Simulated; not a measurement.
# PC3: what a guessed cell relaxes into, part 3 of 4

The task: take a trial cell of PC3 to zero force and stress.

DFT PBE, scalar-relativistic, plane waves, PAW. Earlier steps stand in the parts before.

**5. Another rough relaxation**

The end of the coarse run is made exact in the group found at a tolerance of 0.06 Å and reduced to its primitive cell. The moments had died out, so spin is switched off.

Contents of input.yaml:

```yaml
crystal:
  lattice:
    - [3.5681894066, 0.0, 0.0]
    - [0.0, 3.5681894066, 0.0]
    - [0.0, 0.0, 2.4963191454]
  atoms:
    - { symbol: P, position: [0.5, 0.5, 0.5] }
    - { symbol: C, position: [0.0, 0.5, 0.0] }
    - { symbol: C, position: [0.5, 0.0, 0.0] }
    - { symbol: C, position: [0.0, 0.0, 0.5] }
basis:
  ecutwfc: 420
kpoints:
  mp_grid: { grid: [6, 6, 6] }
hamiltonian:
  xc: pbe
scf:
  occupations: { method: gaussian, width: 0.1 }
  lower_state_search: "off"
output:
  forces: true
  stress: true
  eigenvalues: true
relax:
  adjacent_minimum: "off"
  f_tol: 0.04
  max_steps: 70
  cell: { stress_tol: 0.4 }
```

Started as:

```console
$ dft run input.yaml --threads 1 --pin off --max-ram 2560MiB --backend cpu --events-out ev --progress --plain --runs-dir out
```

Output:

```text
Warning: RAYON_NUM_THREADS=1 ignored (pool sized by the plan → 1); use --threads N
Engine: dft, x86_64-unknown-linux-gnu
Pseudopotentials: kind: paw
Pseudopotential: P, paw, valence charge 5, recommended cutoff 420 eV (normal), P.paw
Pseudopotential: C, paw, valence charge 4, recommended cutoff 420 eV (normal), C.paw
Functional definition: PBE
  parameter kappa = 0.804
  parameter beta = 0.06672455060314922
  exchange = pbe_x(kappa = kappa, mu = beta*pi^2/3)
  correlation = pbe_c(beta = beta)
Crystal: 4 atoms, lattice volume = 31.783 Å³
Basis set: ecut = 420 eV, 621 PW (Γ), exchange–correlation on 48×48×36 points (8 copies of the dense FFT grid, shifted against one another)
Bands: 13, of which v1, the nominal top of the filled ones, is band 9 counted from 1 (8 counted from 0)
Symmetry: 16 space group operations
Space group: P4/mmm (ITA 123), of the structure as read, at distance tolerance 3.2e-5 Å
k-points: 40 of 216
Non-local potential: P, projectors of the file, l = 0: 2, l = 1: 2, l = 2: 2
Non-local potential: C, projectors of the file, l = 0: 2, l = 1: 2, l = 2: 1
PAW form: soft (Blöchl's): semilocal exchange-correlation on the pseudo side does not see the compensation charge
PAW one-centre angular grid: P, 110 points (default); XC on 64 Gauss nodes
PAW one-centre angular grid: C, 110 points (default); XC on 64 Gauss nodes
Initial density: superposition of atomic densities (neutral atoms: chi_scale 0, normalization atom), corrected by the library's trained network
Initial wavefunctions: pseudopotential atomic-orbital guess
Functional: x = pbe(κ = 0.804, μ = 0.2195149727645171), c = pbe(β = 0.06672455060314922)
SCF iter   1: F=—  HF=-1495.269262 eV  |F-HF|=—  |Δ(HF+E_count)|=         —  Δρ=6.65e-3  dr2=1.19e-2  ethr=1.77e-3  ⟨swp⟩=5.1  Hψ=3074  notcnv=0
preconditioner: auto → none  [metal: Δε(μ)=0.023 eV  Ē_g=10.226 eV  σ=0.100 eV  W_gap=0.13  n_scr=4 (ndim 8)  ℏωp=27.2 eV  f_vac=0.000  D(μ)=0.94/eV (n_scr^D=4)  sad-step TF]
SCF iter   2: F=—  HF=-1495.267120 eV  |F-HF|=—  |Δ(HF+E_count)|=   2.14e-3  Δρ=4.00e-3  dr2=5.13e-3  ethr=6.98e-5  ⟨swp⟩=1.1  Hψ=842  notcnv=0
SCF iter   3: F=—  HF=-1495.266135 eV  |F-HF|=—  |Δ(HF+E_count)|=   9.85e-4  Δρ=7.61e-4  dr2=2.35e-4  ethr=3.02e-5  ⟨swp⟩=2.1  Hψ=787  notcnv=0
SCF iter   4: F=—  HF=-1495.266073 eV  |F-HF|=—  |Δ(HF+E_count)|=   6.20e-5  Δρ=1.72e-4  dr2=6.46e-6  ethr=1.38e-6  ⟨swp⟩=2.6  Hψ=801  notcnv=0
SCF iter   5: F=—  HF=-1495.266107 eV  |F-HF|=—  |Δ(HF+E_count)|=   3.45e-5  Δρ=1.67e-5  dr2=1.20e-7  ethr=3.80e-8  ⟨swp⟩=2.2  Hψ=804  notcnv=0
SCF iter   6: F=-1495.266107 eV  HF=-1495.266107 eV  |F-HF|=1.05e-8  |Δ(HF+E_count)|=   3.36e-8  Δρ=5.24e-6  dr2=1.40e-8  ethr=5.88e-10  ⟨swp⟩=5.7  Hψ=1907  notcnv=0
SCF 1 converged in 6 iterations: F = -1495.266107 eV  dr2 = 1.40e-8
relax step   1: F+E_penalty+E_count = -1495.26610738 eV  Δ(F+E_penalty+E_count) = +0.000e0 eV  max|allowed force component| = 1.302e-29 eV/Å  Δτ_max = 0.0000 Å  P = +2.476 GPa  Ω = 31.783 Å³  (6 SCF iters, dr2 threshold 1.00e-7 eV, accepted)
Crystal: 4 atoms, lattice volume = 31.997 Å³
Initial density: handed on by an earlier stage of this run
Initial wavefunctions: those handed on with the density
iter 1 solved again at ethr=9.44e-7 eV; its pass at ethr=3.10e-3 eV (dr2=1.60e-4 eV) is discarded
SCF iter   1: F=—  HF=-1495.268028 eV  |F-HF|=—  |Δ(HF+E_count)|=         —  Δρ=7.04e-4  dr2=1.55e-4  ethr=9.44e-7  ⟨swp⟩=2.4  Hψ=3462  notcnv=0
preconditioner: auto → none  [metal: Δε(μ)=0.082 eV  Ē_g=10.168 eV  σ=0.100 eV  W_gap=0.41  n_scr=4 (ndim 8)  ℏωp=27.1 eV  f_vac=0.000  D(μ)=0.83/eV (n_scr^D=4)]
SCF iter   2: F=—  HF=-1495.268023 eV  |F-HF|=—  |Δ(HF+E_count)|=   4.46e-6  Δρ=2.20e-4  dr2=1.33e-5  ethr=9.09e-7  ⟨swp⟩=2.5  Hψ=811  notcnv=0
iter 3 did not close the SCF: its close was put off for the readings that it lacked (scf_convergence_deferred on its scf_iter line)
SCF iter   3: F=-1495.268022 eV  HF=-1495.268022 eV  |F-HF|=6.28e-8  |Δ(HF+E_count)|=   1.90e-6  Δρ=3.82e-5  dr2=2.50e-7  ethr=7.84e-8  ⟨swp⟩=2.5  Hψ=841  notcnv=0
iter 4 did not close the SCF: its close was put off for the readings that it lacked (scf_convergence_deferred on its scf_iter line)
SCF iter   4: F=-1495.268022 eV  HF=-1495.268022 eV  |F-HF|=1.24e-8  |Δ(HF+E_count)|=   1.01e-7  Δρ=1.06e-5  dr2=1.22e-8  ethr=1.47e-9  ⟨swp⟩=2.5  Hψ=841  notcnv=0
iter 5 did not close the SCF: its close was put off for the readings that it lacked (scf_convergence_deferred on its scf_iter line)
SCF iter   5: F=-1495.268022 eV  HF=-1495.268022 eV  |F-HF|=3.41e-11  |Δ(HF+E_count)|=   1.38e-8  Δρ=6.87e-7  dr2=5.52e-11  ethr=7.18e-11  ⟨swp⟩=2.2  Hψ=856  notcnv=0
SCF iter   6: F=-1495.268022 eV  HF=-1495.268022 eV  |F-HF|=2.27e-13  |Δ(HF+E_count)|=  3.96e-11  Δρ=7.45e-8  dr2=1.13e-12  ethr=1.00e-12  ⟨swp⟩=1.0  Hψ=1200  notcnv=0
the search or the solves at the SCF's close seem to have found levels that the self-consistency loop had missed (the run counts 1). By its estimate they hold under 1e-12 electrons; where the run keeps them, the occupations were computed again with them
SCF 2 converged in 6 iterations: F = -1495.268022 eV  dr2 = 1.13e-12
relax step   2: F+E_penalty+E_count = -1495.26802166 eV  Δ(F+E_penalty+E_count) = -1.914e-3 eV  max|allowed force component| = 2.662e-30 eV/Å  Δτ_max = 0.0000 Å  P = +1.218 GPa  Ω = 31.997 Å³  energy of the carried Pulay correction = -5.210e-4 eV  (6 SCF iters, dr2 threshold 4.00e-7 eV, accepted)
Crystal: 4 atoms, lattice volume = 32.252 Å³
iter 1 solved again at ethr=2.13e-6 eV; its pass at ethr=3.10e-3 eV (dr2=3.63e-4 eV) is discarded
SCF iter   1: F=—  HF=-1495.268233 eV  |F-HF|=—  |Δ(HF+E_count)|=         —  Δρ=1.01e-3  dr2=3.51e-4  ethr=2.13e-6  ⟨swp⟩=2.4  Hψ=3491  notcnv=0
preconditioner: auto → none  [metal: Δε(μ)=0.010 eV  Ē_g=10.104 eV  σ=0.100 eV  W_gap=0.06  n_scr=4 (ndim 8)  ℏωp=27.0 eV  f_vac=0.000  D(μ)=0.84/eV (n_scr^D=4)]
SCF iter   2: F=—  HF=-1495.268189 eV  |F-HF|=—  |Δ(HF+E_count)|=   4.46e-5  Δρ=2.94e-4  dr2=2.44e-5  ethr=2.07e-6  ⟨swp⟩=2.5  Hψ=785  notcnv=0
SCF iter   3: F=—  HF=-1495.268186 eV  |F-HF|=—  |Δ(HF+E_count)|=   2.82e-6  Δρ=7.20e-5  dr2=8.57e-7  ethr=1.44e-7  ⟨swp⟩=2.3  Hψ=787  notcnv=0
iter 4 did not close the SCF: its close was put off for the readings that it lacked (scf_convergence_deferred on its scf_iter line)
SCF iter   4: F=-1495.268186 eV  HF=-1495.268186 eV  |F-HF|=2.42e-8  |Δ(HF+E_count)|=   2.83e-7  Δρ=1.58e-5  dr2=2.71e-8  ethr=5.04e-9  ⟨swp⟩=2.4  Hψ=824  notcnv=0
iter 5 did not close the SCF: its close was put off for the readings that it lacked (scf_convergence_deferred on its scf_iter line)
SCF iter   5: F=-1495.268186 eV  HF=-1495.268186 eV  |F-HF|=3.75e-11  |Δ(HF+E_count)|=   2.65e-8  Δρ=7.31e-7  dr2=6.25e-11  ethr=1.59e-10  ⟨swp⟩=2.1  Hψ=850  notcnv=0
SCF iter   6: F=-1495.268186 eV  HF=-1495.268186 eV  |F-HF|=0.00e0  |Δ(HF+E_count)|=  4.23e-11  Δρ=5.17e-8  dr2=7.30e-13  ethr=1.00e-12  ⟨swp⟩=1.0  Hψ=1200  notcnv=0
SCF 3 converged in 6 iterations: F = -1495.268186 eV  dr2 = 7.30e-13
relax step   3: F+E_penalty+E_count = -1495.26818602 eV  Δ(F+E_penalty+E_count) = -1.644e-4 eV  max|allowed force component| = 6.409e-31 eV/Å  Δτ_max = 0.0000 Å  P = -0.136 GPa  Ω = 32.252 Å³  energy of the carried Pulay correction = -1.132e-3 eV  (6 SCF iters, dr2 threshold 4.00e-7 eV, accepted)
Crystal: 4 atoms, lattice volume = 32.226 Å³
iter 1 solved again at ethr=1.01e-7 eV; its pass at ethr=3.10e-3 eV (dr2=1.72e-5 eV) is discarded
SCF iter   1: F=—  HF=-1495.268347 eV  |F-HF|=—  |Δ(HF+E_count)|=         —  Δρ=2.20e-4  dr2=1.66e-5  ethr=1.01e-7  ⟨swp⟩=2.3  Hψ=3439  notcnv=0
preconditioner: auto → none  [metal: Δε(μ)=0.050 eV  Ē_g=10.111 eV  σ=0.100 eV  W_gap=0.27  n_scr=4 (ndim 8)  ℏωp=27.0 eV  f_vac=0.000  D(μ)=0.84/eV (n_scr^D=4)]
SCF iter   2: F=—  HF=-1495.268375 eV  |F-HF|=—  |Δ(HF+E_count)|=   2.75e-5  Δρ=6.86e-5  dr2=8.43e-7  ethr=9.75e-8  ⟨swp⟩=2.4  Hψ=800  notcnv=0
iter 3 did not close the SCF: its close was put off for the readings that it lacked (scf_convergence_deferred on its scf_iter line)
SCF iter   3: F=-1495.268375 eV  HF=-1495.268375 eV  |F-HF|=7.57e-9  |Δ(HF+E_count)|=   9.89e-9  Δρ=2.38e-5  dr2=7.39e-8  ethr=4.96e-9  ⟨swp⟩=1.3  Hψ=573  notcnv=0
iter 4 did not close the SCF: its close was put off for the readings that it lacked (scf_convergence_deferred on its scf_iter line)
SCF iter   4: F=-1495.268375 eV  HF=-1495.268375 eV  |F-HF|=4.63e-10  |Δ(HF+E_count)|=   1.91e-8  Δρ=2.55e-6  dr2=6.50e-10  ethr=4.34e-10  ⟨swp⟩=1.9  Hψ=762  notcnv=0
iter 5 did not close the SCF: its close was put off for the readings that it lacked (scf_convergence_deferred on its scf_iter line)
SCF iter   5: F=-1495.268375 eV  HF=-1495.268375 eV  |F-HF|=1.14e-12  |Δ(HF+E_count)|=  4.98e-10  Δρ=1.73e-7  dr2=4.32e-12  ethr=3.83e-12  ⟨swp⟩=2.1  Hψ=855  notcnv=0
SCF iter   6: F=-1495.268375 eV  HF=-1495.268375 eV  |F-HF|=2.27e-13  |Δ(HF+E_count)|=  1.59e-12  Δρ=1.21e-8  dr2=3.90e-14  ethr=1.00e-12  ⟨swp⟩=1.0  Hψ=1200  notcnv=0
SCF 4 converged in 6 iterations: F = -1495.268375 eV  dr2 = 3.90e-14
relax step   4: F+E_penalty+E_count = -1495.26837498 eV  Δ(F+E_penalty+E_count) = -1.890e-4 eV  max|allowed force component| = 1.533e-29 eV/Å  Δτ_max = 0.0000 Å  P = -0.034 GPa  Ω = 32.226 Å³  energy of the carried Pulay correction = -1.071e-3 eV  (6 SCF iters, dr2 threshold 4.00e-7 eV, accepted)
Initial wavefunctions: pseudopotential atomic-orbital guess (no wavefunctions were taken with the density)
iter 1 solved again at ethr=2.83e-7 eV; its pass at ethr=3.10e-3 eV (dr2=4.81e-5 eV) is discarded
SCF iter   1: F=—  HF=-1495.269477 eV  |F-HF|=—  |Δ(HF+E_count)|=         —  Δρ=6.16e-5  dr2=2.20e-7  ethr=2.83e-7  ⟨swp⟩=2.9  Hψ=4413  notcnv=0
preconditioner: auto → none  [metal: Δε(μ)=0.047 eV  Ē_g=10.111 eV  σ=0.100 eV  W_gap=0.26  n_scr=4 (ndim 8)  ℏωp=27.0 eV  f_vac=0.000  D(μ)=0.84/eV (n_scr^D=4)]
SCF iter   2: F=—  HF=-1495.269511 eV  |F-HF|=—  |Δ(HF+E_count)|=   3.34e-5  Δρ=2.96e-5  dr2=3.55e-8  ethr=1.29e-9  ⟨swp⟩=2.4  Hψ=825  notcnv=0
iter 3 did not close the SCF: its close was put off for the readings that it lacked (scf_convergence_deferred on its scf_iter line)
SCF iter   3: F=-1495.269511 eV  HF=-1495.269511 eV  |F-HF|=3.95e-9  |Δ(HF+E_count)|=   1.20e-7  Δρ=5.59e-6  dr2=1.88e-9  ethr=2.09e-10  ⟨swp⟩=2.1  Hψ=825  notcnv=0
iter 4 did not close the SCF: its close was put off for the readings that it lacked (scf_convergence_deferred on its scf_iter line)
SCF iter   4: F=-1495.269511 eV  HF=-1495.269511 eV  |F-HF|=5.39e-11  |Δ(HF+E_count)|=   4.47e-9  Δρ=8.12e-7  dr2=6.26e-11  ethr=1.11e-11  ⟨swp⟩=2.1  Hψ=830  notcnv=0
iter 5 did not close the SCF: its close was put off for the readings that it lacked (scf_convergence_deferred on its scf_iter line)
SCF iter   5: F=-1495.269511 eV  HF=-1495.269511 eV  |F-HF|=0.00e0  |Δ(HF+E_count)|=  7.09e-11  Δρ=5.17e-8  dr2=2.63e-13  ethr=1.00e-12  ⟨swp⟩=1.9  Hψ=792  notcnv=0
SCF iter   6: F=-1495.269511 eV  HF=-1495.269511 eV  |F-HF|=4.55e-13  |Δ(HF+E_count)|=    0.00e0  Δρ=1.18e-8  dr2=1.19e-14  ethr=1.00e-12  ⟨swp⟩=1.0  Hψ=1200  notcnv=0
SCF 5 converged in 6 iterations: F = -1495.269511 eV  dr2 = 1.19e-14
relax step   5: F+E_penalty+E_count = -1495.26951065 eV  Δ(F+E_penalty+E_count) = -1.136e-3 eV  max|allowed force component| = 1.583e-29 eV/Å  Δτ_max = 0.0000 Å  P = +0.025 GPa  Ω = 32.226 Å³  stress off target by 2.96e-2 GPa  SCF on the basis re-selected at this cell (its energy is not comparable with the rows above)  (6 SCF iters)
basis re-selected at this cell: Δ(F+E_penalty+E_count) = -1.136e-3 eV, ΔP = +0.059 GPa vs the last step (what re-selecting the basis moved, of the pressure what is left beyond the Pulay correction that the steps carried, after the strain that the cell walked since its last selection, with what the two solves' SCF thresholds leave and, on support functions, any second-order correction that the steps lacked; it is no measure of the basis error at this ecutwfc). This SCF's stress stands 2.96e-2 GPa from its target on what of the cell is left free (relax.cell.stress_tol is 4.00e-1 GPa) and its largest allowed force component is 1.58e-29 eV/Å (relax.f_tol is 4.00e-2 eV/Å): within both
SCF converged after 6 iterations
Free energy (F): -1495.269511 eV
Harris-Foulkes:  -1495.269511 eV  (|F-HF|=4.55e-13)
Internal energy: -1495.265303 eV  (E = F + TS)
E sigma→0 (E₀):  -1495.267407 eV
Entropy (-TS):   -0.004208 eV (-1.052 meV/atom)
Fermi energy:    12.366107 eV
--- Per-component energies (eV) ---
  E_band       = 87.465286
  E_kinetic    = 314.119132
  E_local      = -131.047569  (includes V_loc(G=0)·N_el)
  E_nonlocal   = 116.908275
  E_hartree    = 21.966500
  E_xc         = -202.584338
  E_vxc        = -235.676817  (∫ρ·V_xc dr)
  E_paw        = -861.575313  (= ΣΔE_a)
  E_vpaw       = -20.770747  (= ΣTr[D̂ρ^β])
  E_aug_tail   = 0.000012  (compensation charges beyond the density's cutoff)
  E_ewald      = -753.052001
  E_smearing   = -0.004208  (= −TS)
  E_closure    = 0.000000  (closes the sum)
  Σ components = -1495.269511   (vs F -1495.269511, Δ=0.00e0)
--- Forces (eV/Å), atoms counted from 1 ---
  atom   1  P     -0.00000000    -0.00000000     0.00000000
  atom   2  C      0.00000000     0.00000000     0.00000000
  atom   3  C      0.00000000     0.00000000    -0.00000000
  atom   4  C     -0.00000000    -0.00000000     0.00000000
  max |Σ_I F_I| component: 2.86e-29 eV/Å
--- Stress (GPa, compression-positive) ---
        0.022176      -0.000000      -0.000000
       -0.000000       0.022176      -0.000000
       -0.000000      -0.000000       0.029635
  P = ⅓ Tr σ = 0.0247 GPa (0.247 kbar)
--- Band table (eV; the first three rows and the last of 40) ---
  k-point 0: bands = ["-6.7172", "2.7258", "3.3651", "3.5399", "3.5399", "10.4305", "10.4305", "10.7631", "11.6634", "15.5084", "17.1227", "18.9518", "18.9518"]
  k-point 1: bands = ["-6.1329", "3.1975", "3.8393", "4.1268", "4.1268", "7.1080", "10.9031", "10.9031", "12.9131", "13.7518", "15.2077", "16.9332", "16.9332"]
  k-point 2: bands = ["-4.3920", "2.2986", "4.5545", "5.5396", "5.8642", "5.8642", "10.5302", "11.5276", "11.7967", "11.7967", "13.3267", "13.3267", "14.4530"]
  k-point 39: bands = ["2.4912", "2.8287", "2.8287", "3.4694", "3.6599", "3.6599", "3.6968", "4.7351", "14.9095", "15.8340", "16.6712", "16.6712", "18.4497"]
--- Relaxed structure (4 steps of the walk, 4 accepted, 1 SCFs on fresh bases) ---
  F+E_penalty+E_count = -1495.26951065 eV   max|allowed force component| = 1.583e-29 eV/Å   (the final SCF, on the basis selected at the relaxed cell)
  cell:  # Å, volume = 32.2259 Å³
    - [3.584812132143491, 5.423709559814968e-35, 0.0]
    - [-5.423709559814968e-35, 3.584812132143491, 0.0]
    - [0.0, 0.0, 2.5076839642024757]
  atoms:
    - { symbol: P, position: [0.5, 0.5, 0.5000000000000001] }
    - { symbol: C, position: [-5.368508719175006e-35, 0.5, 0.0] }
    - { symbol: C, position: [0.5, 1.688695121164156e-35, 0.0] }
    - { symbol: C, position: [5.426489667541158e-35, 3.419558204776422e-36, 0.5000000000000001] }
```

Wall time 16 s (1 thread of Intel Xeon at 2.50GHz (Skylake/Cascade Lake), shared host); peak memory 0.32 GiB.

The steps of the relaxation:

| step | energy from step 1 (eV/cell) | largest force component (eV/Å) | pressure (GPa) | volume (Å³) |
| --- | --- | --- | --- | --- |
| 1 | 0.0000 | 0.0000 | 2.48 | 31.78 |
| 2 | -0.0019 | 0.0000 | 1.22 | 32.00 |
| 3 | -0.0021 | 0.0000 | -0.14 | 32.25 |
| 4 | -0.0023 | 0.0000 | -0.03 | 32.23 |
| 5 | -0.0034 | 0.0000 | 0.02 | 32.23 |

Step 1 is the start. Step 5 repeats the geometry before it on a plane-wave basis chosen anew for that cell, so its energy need not be comparable with the rows above.

|  | before | after | change |
| --- | --- | --- | --- |
| a (Å) | 3.568 | 3.585 | +0.5 % |
| b (Å) | 3.568 | 3.585 | +0.5 % |
| c (Å) | 2.496 | 2.508 | +0.5 % |
| volume (Å³/atom) | 7.95 | 8.06 | +1.4 % |
| shortest distance (Å) | 2.177 | 2.187 | +0.5 % |
| space group (0.01 Å) | P4/mmm | P4/mmm | same |

The run keeps the 16 symmetry operations of the start, so it could not have lowered the symmetry.

(Continued in part 4 of 4.)
